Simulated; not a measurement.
# HfPbO3 (Pm-3m): equation of state with a fit

Aim: an equation of state with a fit, for HfPbO3 (Pm-3m), run from a script.

All numbers are computed with an electronic-structure code, driven from Python. Level of theory: DFT r2SCAN, plane waves, PAW.

## 1. Starting point

The structure is cubic, space group Pm-3m (No. 221). Conventional cell: a = 4.155 Å, b = 4.155 Å, c = 4.155 Å, α = 90.00°, β = 90.00°, γ = 90.00°. Hf (site symmetry m-3m) has 6 O at 2.08 Å in its first shell of neighbours. Around Pb (site symmetry m-3m) lie 12 O at 2.94 Å. O (site symmetry 4/mmm) has 2 Hf at 2.08 Å and 4 Pb at 2.94 Å in its first shell of neighbours.

No structure file is read: the coordinates are typed or built in the script.

## 2. Script

Input file hfpbo3.py:

```python
"""Energy against volume for HfPbO3, with a fit."""

import dft as az
from ase.eos import EquationOfState
from ase.units import GPa
import numpy as np

VECTORS = np.array([
    [4.15548, 0.0, 0.0],
    [0.0, 4.15548, 0.0],
    [0.0, 0.0, 4.15548],
])
SITES = [
    ("Hf", (0.5, 0.5, 0.5)),
    ("Pb", (0.0, 0.0, 0.0)),
    ("O", (0.0, 0.5, 0.5)),
    ("O", (0.5, 0.0, 0.5)),
    ("O", (0.5, 0.5, 0.0)),
]


def crystal_on(cell):
    crystal = az.Crystal(lattice=az.Lattice.of(cell))
    for symbol, position in SITES:
        crystal = crystal.atom(symbol, position)
    return crystal


def main() -> None:
    # scale the volume, keep shape and fractions
    volumes, energies = [], []
    for scale in np.linspace(0.95, 1.07, 5):
        cell = VECTORS * scale ** (1 / 3)
        setup = (
            crystal_on(cell).calculation()
            .functional("r2SCAN")
            .basis(41 * az.Ry, xc_grid=3)
            .accuracy("medium")
            .occupations(az.OccupationsMethod.FIXED)
            .mixing("msr1", preconditioner="kerker_dos")
            .scf(tolerance=1e-09, algorithm="density_mixing")
            .kpoints(5, 5, 5)
        )
        rep = setup.run(threads=1).report
        volumes.append(abs(np.linalg.det(cell)) / len(SITES))
        energies.append(rep["free_energy_ev"] / len(SITES))
        print(f"V = {volumes[-1]:8.4f} A^3/atom  F = {energies[-1]:.5f} eV/atom")

    eos = EquationOfState(volumes, energies, eos="vinet")
    v0, e0, bulk = eos.fit()
    print(f"V0 = {v0:.4f} A^3/atom, E0 = {e0:.5f} eV/atom, B = {bulk / GPa:.1f} GPa")
    eos.plot("eos.png")


if __name__ == "__main__":
    main()
```

## 3. The calls as engine input

The engine receives this input (first run):

```yaml
crystal:
  lattice:
    - [4.085034526537221, 0.0, 0.0]
    - [0.0, 4.085034526537221, 0.0]
    - [0.0, 0.0, 4.085034526537221]
  atoms:
    - { symbol: Hf, position: [0.5, 0.5, 0.5] }
    - { symbol: Pb, position: [0.0, 0.0, 0.0] }
    - { symbol: O, position: [0.0, 0.5, 0.5] }
    - { symbol: O, position: [0.5, 0.0, 0.5] }
    - { symbol: O, position: [0.5, 0.5, 0.0] }
accuracy: medium
basis:
  ecutwfc: 557.833418042754
  xc_grid: 3
kpoints:
  mp_grid:
    grid: [5, 5, 5]
hamiltonian:
  xc: r2scan
scf:
  algorithm: density_mixing
  convergence:
    dr2_threshold: 1.0e-09
  mixing:
    algorithm: msr1
    preconditioner: kerker_dos
  occupations:
    method: fixed
```

## 4. Running it

Started as:

```
$ python hfpbo3.py
```

Standard output:

```text
V =  13.6338 A^3/atom  F = -5873.08390 eV/atom
V =  14.0643 A^3/atom  F = -5873.09332 eV/atom
V =  14.4949 A^3/atom  F = -5873.08781 eV/atom
V =  14.9254 A^3/atom  F = -5873.06961 eV/atom
V =  15.3560 A^3/atom  F = -5873.04060 eV/atom
V0 = 14.1097 A^3/atom, E0 = -5873.09340 eV/atom, B = 178.6 GPa
```

Wall time 25 s (1 thread of Arm Neoverse V1, shared host); peak memory 0.52 GiB.

## 5. Inputs of later runs

The engine's inputs for some of the other runs:

Run 2, against run 1:

```diff
@@ -3,3 +3,3 @@
-    - [4.085034526537221, 0.0, 0.0]
-    - [0.0, 4.085034526537221, 0.0]
-    - [0.0, 0.0, 4.085034526537221]
+    - [4.127590032142283, 0.0, 0.0]
+    - [0.0, 4.127590032142283, 0.0]
+    - [0.0, 0.0, 4.127590032142283]
```

Run 3, against run 1:

```diff
@@ -3,3 +3,3 @@
-    - [4.085034526537221, 0.0, 0.0]
-    - [0.0, 4.085034526537221, 0.0]
-    - [0.0, 0.0, 4.085034526537221]
+    - [4.169285682813481, 0.0, 0.0]
+    - [0.0, 4.169285682813481, 0.0]
+    - [0.0, 0.0, 4.169285682813481]
```

Run 4, against run 1:

```diff
@@ -3,3 +3,3 @@
-    - [4.085034526537221, 0.0, 0.0]
-    - [0.0, 4.085034526537221, 0.0]
-    - [0.0, 0.0, 4.085034526537221]
+    - [4.2101636393866695, 0.0, 0.0]
+    - [0.0, 4.2101636393866695, 0.0]
+    - [0.0, 0.0, 4.2101636393866695]
```

## 6. What each run gave

One row for each of the 5 runs:

```
run  volume (Å³/atom)  energy from run 2 (meV/atom)  gap on the mesh (eV)  SCF cycles  CPU time (s)
  1            13.634                          9.42                  3.62          10             4
  2            14.064                          0.00                  3.48          10           3.6
  3            14.495                          5.51                  3.35          10           4.7
  4            14.925                         23.72                  3.23          10           4.7
  5            15.356                         52.72                  3.11          10           4.7
```

## 7. Summary of results

| quantity | value |
| --- | --- |
| runs compared | 5 |
| range of energy | 52.72 meV/atom |
| lowest point, volume (Å³/atom) | 14.064 |
| equilibrium volume (fit) | 14.11 Å³/atom |
| bulk modulus (fit) | 179 GPa |

What this shows: A third-order Birch-Murnaghan fit through the 5 points (the script's own form differs a little) has its minimum at 14.11 Å³ an atom, 1.7 % below the typed cell, with a bulk modulus of 179 GPa and dB/dP = 4.3. From that minimum the energy rises by 9.5 meV an atom on the compressed side and 52.8 meV on the expanded side. Caveats:
- No spin polarisation was allowed.
- Spin-orbit coupling, which matters for elements this heavy, is left out.
- This cell is a computed structure, which may not be the phase found in nature.
